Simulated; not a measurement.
# CH₃BOS₂: one molecule under many settings, part 2 of 2

Gaussian basis; the settings change from run to run. Earlier steps stand in the parts before.

### 7 r2SCAN50/pcseg-2

Options: D4 dispersion.

The input, in.yaml:

```yaml
crystal:
  periodic: [false, false, false]
  atoms:
    - {symbol: B, position_ang: [-0.441106, 1.229603, -0.204456]}
    - {symbol: O, position_ang: [0.081774, 0.498132, 0.807459]}
    - {symbol: C, position_ang: [0.344471, -0.859357, 0.524734]}
    - {symbol: S, position_ang: [0.829127, -1.055930, -1.209978]}
    - {symbol: S, position_ang: [-0.438625, 0.470521, -1.841234]}
    - {symbol: H, position_ang: [-0.901787, 2.308646, -0.011497]}
    - {symbol: H, position_ang: [-0.556497, -1.441202, 0.738869]}
    - {symbol: H, position_ang: [1.174643, -1.207412, 1.140404]}
basis:
  gaussian: {orbitals: pcseg-2}
hamiltonian: {xc: {name: r2SCAN50}, dispersion: d4}
output: {forces: true}
```

Started as:

```bash
$ dft run in.yaml --threads 2 --pin off --events-out ev --progress --plain --max-ram 4352MiB
```

Output, cut to the lines that bear on the results:

```text
Functional definition: r2SCAN50
  name "r2SCAN50"
  cite "Bursch, Neugebauer, Ehlert & Grimme, J. Chem. Phys. 156, 134105 (2022) doi:10.1063/5.0086040"
  cite "Furness, Kaplan, Ning, Perdew & Sun, J. Phys. Chem. Lett. 11, 8208 (2020) doi:10.1021/acs.jpclett.0c02405"
  cite "Furness, Kaplan, Ning, Perdew & Sun, J. Phys. Chem. Lett. 11, 9248 (2020) doi:10.1021/acs.jpclett.0c03077"
  parent r2scan
[...]
1341 factors; their error is unknown
[...]
mean field -25478.95850538 eV, -936.3344548142 hartree, gradient 3.5e-5 eV, S^2 0.000000; 0 other end points of the search recorded, 0 dependent functions left out
[...]
reference -25478.95851380 eV, -936.3344551238 hartree; 27, 27 occupied and 173, 173 virtual orbitals, 1341 factors
Total energy: -25479.02900301 eV, -936.3370455546 hartree
Atom 0 at    -0.441106     1.229603    -0.204456 Å, force     0.132147    -0.137191     0.355702 eV/Å
Atom 1 at     0.081774     0.498132     0.807459 Å, force    -0.100411    -0.250094    -0.628632 eV/Å
Atom 2 at     0.344471    -0.859357     0.524734 Å, force    -0.071036     0.141098     0.152436 eV/Å
Atom 3 at     0.829127    -1.055930    -1.209978 Å, force    -0.272111     0.298178     0.214017 eV/Å
Atom 4 at    -0.438625     0.470521    -1.841234 Å, force     0.183285    -0.174482     0.270083 eV/Å
Atom 5 at    -0.901787     2.308646    -0.011497 Å, force     0.101417    -0.235811    -0.048535 eV/Å
Atom 6 at    -0.556497    -1.441202     0.738869 Å, force     0.331211     0.216285    -0.095803 eV/Å
Atom 7 at     1.174643    -1.207412     1.140404 Å, force    -0.304501     0.142016    -0.219267 eV/Å
Dipole moment:    -0.030308    -0.157490     0.245288 e Å
```

Run time: 4.7 s. Hardware: 2 threads of Intel Xeon 6975P-C, shared host; peak memory 0.56 GiB.

Largest force 0.684 eV/Å, dipole 1.41 D.

### 8 PBE0/def2-TZVP

Set apart from the defaults: charge -1, multiplicity 2, restricted open-shell orbitals, D3(BJ) with three-body dispersion.

in.yaml, as its differences from that of step 7:

```diff
@@ -12,4 +12,5 @@
 basis:
-  gaussian: {orbitals: pcseg-2}
-hamiltonian: {xc: {name: r2SCAN50}, dispersion: d4}
-output: {forces: true}
+  gaussian: {orbitals: def2-TZVP}
+total_charge: -1
+magnetization: {spin_polarized: false, initial_magnetization: 1}
+hamiltonian: {xc: {name: PBE0}, dispersion: d3bjatm}
```

Launched as before.

Output:

```text
Functional definition: PBE0
  name "PBE0"
  cite "Adamo & Barone, J. Chem. Phys. 110, 6158 (1999) doi:10.1063/1.478522"
  cite "Perdew, Burke & Ernzerhof, Phys. Rev. Lett. 77, 3865 (1996) doi:10.1103/PhysRevLett.77.3865"
  parent pbe
  parameter a = 0.25
  parameter kappa = 0.804
  parameter beta = 0.06672455060314922
  exchange = (1 - a)*pbe_x(kappa = kappa, mu = beta*pi^2/3) + a*exact_x
  correlation = pbe_c(beta = beta)
1174 factors; their error is unknown
mean field evaluation 1: about -25469.6095 eV, gradient 2.5e1 eV
mean field evaluation 2: about -25467.3192 eV, gradient 3.8e1 eV
mean field evaluation 4: about -25471.2055 eV, gradient 2.5e0 eV
mean field evaluation 8: about -25471.2374 eV, gradient 1.3e-1 eV
mean field evaluation 16: about -25471.2809 eV, gradient 1.5e-3 eV
mean field -25471.28091528 eV, -936.0523085822 hartree, gradient 3.9e-5 eV, S^2 0.750000; 2 other end points of the search recorded, 0 dependent functions left out
reference -25471.28094627 eV, -936.0523097210 hartree; 28, 27 occupied and 157, 158 virtual orbitals, 1174 factors
Total energy: -25471.47719398 eV, -936.0595216915 hartree
```

It took 4.9 s on 2 threads of Intel Xeon 6975P-C, shared host; peak memory 0.56 GiB.

### 9 BLYP/cc-pVDZ

Set apart from the defaults: charge -1, multiplicity 2, D4 dispersion.

in.yaml, as its differences from that of step 8:

```diff
@@ -12,5 +12,6 @@
 basis:
-  gaussian: {orbitals: def2-TZVP}
+  gaussian: {orbitals: cc-pVDZ}
 total_charge: -1
-magnetization: {spin_polarized: false, initial_magnetization: 1}
-hamiltonian: {xc: {name: PBE0}, dispersion: d3bjatm}
+magnetization: {spin_polarized: true, initial_magnetization: 1}
+hamiltonian: {xc: {name: BLYP}, dispersion: d4}
+output: {forces: true}
```

Same command.

Output, cut to the lines that bear on the results:

```text
Functional definition: BLYP
  name "BLYP"
  cite "Becke, Phys. Rev. A 38, 3098 (1988) doi:10.1103/PhysRevA.38.3098"
  cite "Lee, Yang & Parr, Phys. Rev. B 37, 785 (1988) doi:10.1103/PhysRevB.37.785"
[...]
1145 factors; their error is unknown
[...]
mean field -25479.12659696 eV, -936.3406320660 hartree, gradient 2.1e-5 eV, S^2 0.751985; 4 other end points of the search recorded, 0 dependent functions left out
[...]
reference -25479.12689867 eV, -936.3406431538 hartree; 28, 27 occupied and 65, 66 virtual orbitals, 1145 factors
Total energy: -25479.72279822 eV, -936.3625420580 hartree
Atom 0 at    -0.441106     1.229603    -0.204456 Å, force    -0.740385     0.908553    -1.664372 eV/Å
Atom 1 at     0.081774     0.498132     0.807459 Å, force     0.062694    -0.373530     2.153902 eV/Å
Atom 2 at     0.344471    -0.859357     0.524734 Å, force    -0.056249     0.466551    -0.132521 eV/Å
Atom 3 at     0.829127    -1.055930    -1.209978 Å, force     4.512680    -4.610197     0.081360 eV/Å
Atom 4 at    -0.438625     0.470521    -1.841234 Å, force    -3.702901     3.459387    -1.398953 eV/Å
Atom 5 at    -0.901787     2.308646    -0.011497 Å, force     0.189155     0.830818     0.335261 eV/Å
Atom 6 at    -0.556497    -1.441202     0.738869 Å, force    -0.695027    -0.428162     0.273272 eV/Å
Atom 7 at     1.174643    -1.207412     1.140404 Å, force     0.430031    -0.253419     0.352052 eV/Å
Dipole moment:     0.049519    -0.311950     0.340950 e Å
```

Wall time 2 s (2 threads of Intel Xeon 6975P-C, shared host).

Largest force 6.452 eV/Å, ⟨S²⟩ 0.752.

### 10 LC-wPBE/ANO-RCC-VTZP

Options: atoms shaken by 0.15 Å, a point charge of 2.00 e beside it, the search for lower states set to light.

The input, in.yaml:

```yaml
crystal:
  periodic: [false, false, false]
  atoms:
    - {symbol: B, position_ang: [-0.374286, 1.241554, -0.265406]}
    - {symbol: O, position_ang: [-0.025872, 0.330812, 0.651554]}
    - {symbol: C, position_ang: [0.323494, -0.795561, 0.263597]}
    - {symbol: S, position_ang: [1.038860, -1.188839, -1.487107]}
    - {symbol: S, position_ang: [-0.417307, 0.619882, -2.009409]}
    - {symbol: H, position_ang: [-1.048009, 2.366986, -0.196862]}
    - {symbol: H, position_ang: [-0.394635, -1.316300, 0.925395]}
    - {symbol: H, position_ang: [1.212450, -1.417545, 1.159542]}
basis:
  gaussian: {orbitals: ANO-RCC-VTZP, point_charges: [{charge: 2.00, position_ang: [4.826, -0.768, -0.031]}]}
hamiltonian: {xc: {name: LC-wPBE}}
scf: {lower_state_search: light}
output: {forces: true}
```

Same command.

Output, cut to the lines that bear on the results:

```text
Functional definition: LC-wPBE
  name "LC-wPBE"
  cite "Vydrov & Scuseria, J. Chem. Phys. 125, 234109 (2006) doi:10.1063/1.2409292"
  cite "Heyd & Scuseria, J. Chem. Phys. 120, 7274 (2004) doi:10.1063/1.1668634"
  cite "Ernzerhof & Perdew, J. Chem. Phys. 109, 3313 (1998) doi:10.1063/1.476928"
  cite "Perdew, Burke & Ernzerhof, Phys. Rev. Lett. 77, 3865 (1996) doi:10.1103/PhysRevLett.77.3865"
  parent pbe
[...]
1532 factors; their error is unknown
502 factors; integrals over basis functions are off by at most 2.9e-5 eV
[...]
mean field -25533.72285448 eV, -938.3470075232 hartree, gradient 3.6e-5 eV, S^2 0.000000; 0 other end points of the search recorded, 0 dependent functions left out
[...]
reference -25533.72285449 eV, -938.3470075236 hartree; 27, 27 occupied and 173, 173 virtual orbitals, 1532 factors
Total energy: -25533.72285449 eV, -938.3470075236 hartree
Relativity: scalar
Atom 0 at    -0.374286     1.241554    -0.265406 Å, force    -2.577744     1.878133    -2.154711 eV/Å
Atom 1 at    -0.025872     0.330812     0.651554 Å, force     0.077890     8.740115     0.925269 eV/Å
Atom 2 at     0.323494    -0.795561     0.263597 Å, force     4.228939   -10.309724     3.165357 eV/Å
Atom 3 at     1.038860    -1.188839    -1.487107 Å, force    -3.050252     3.196138     2.014867 eV/Å
Atom 4 at    -0.417307     0.619882    -2.009409 Å, force     2.244138    -1.442409     0.792037 eV/Å
Atom 5 at    -1.048009     2.366986    -0.196862 Å, force     1.529873    -1.952138     0.513422 eV/Å
Atom 6 at    -0.394635    -1.316300     0.925395 Å, force    -0.684720    -2.265381    -2.467083 eV/Å
Atom 7 at     1.212450    -1.417545     1.159542 Å, force    -1.020642     2.207674    -2.556206 eV/Å
Dipole moment:    -0.929281     0.361954     0.067113 e Å
```

Run time: 11 s. Hardware: 2 threads of Intel Xeon 6975P-C, shared host; peak memory 0.58 GiB.

Largest force 11.584 eV/Å, dipole 4.80 D.

### 11 The runs in one table

```
               level  charge  multiplicity               geometry  functions  energy (eV)    time
  LC-wPBE/def2-TZVPD       0             1                relaxed        233   -25474.950     4 s
          BLYP/6-31G       0             1   scaled, point charge         59   -25475.905   1.1 s
          PBE0/6-31G       0             1                relaxed         59   -25465.360   2.6 s
     B3LYP/def2-TZVP       0             1  relaxed, point charge        185   -25485.391    13 s
       PBEsol/6-31G*       0             1                relaxed         89   -25417.526  0.65 s
    r2SCAN50/pcseg-2       0             1                relaxed        200   -25479.029   4.7 s
      PBE0/def2-TZVP      -1             2                relaxed        185   -25471.477   4.9 s
        BLYP/cc-pVDZ      -1             2                relaxed         93   -25479.723     2 s
LC-wPBE/ANO-RCC-VTZP       0             1   shaken, point charge        200   -25533.723    11 s
```

### 12 Outcome

The summary covers parts 1 to 2.

| quantity | value |
| --- | --- |
| runs | 9 |
| quickest | PBEsol/6-31G*, 0.65 s |
| slowest | B3LYP/def2-TZVP, 13 s |
| spread of total energies, same state and geometry | 61.5 eV |
| dipole, same state and geometry | 1.39 to 1.77 D |

**Reading.** Run time spans a factor of 19, from PBEsol/6-31G* to B3LYP/def2-TZVP. The jobs differ in tasks and options as well as level. Total energies at one charge and spin differ by 62 eV between levels, so only differences within one level mean anything. At the PBE0-D4/def2-TZVP geometry and in the same state, runs without warnings or point charges leave forces up to 3.35 eV/Å (PBE0/6-31G). At that geometry and state the dipole changes by 27 % between the lowest and highest value.
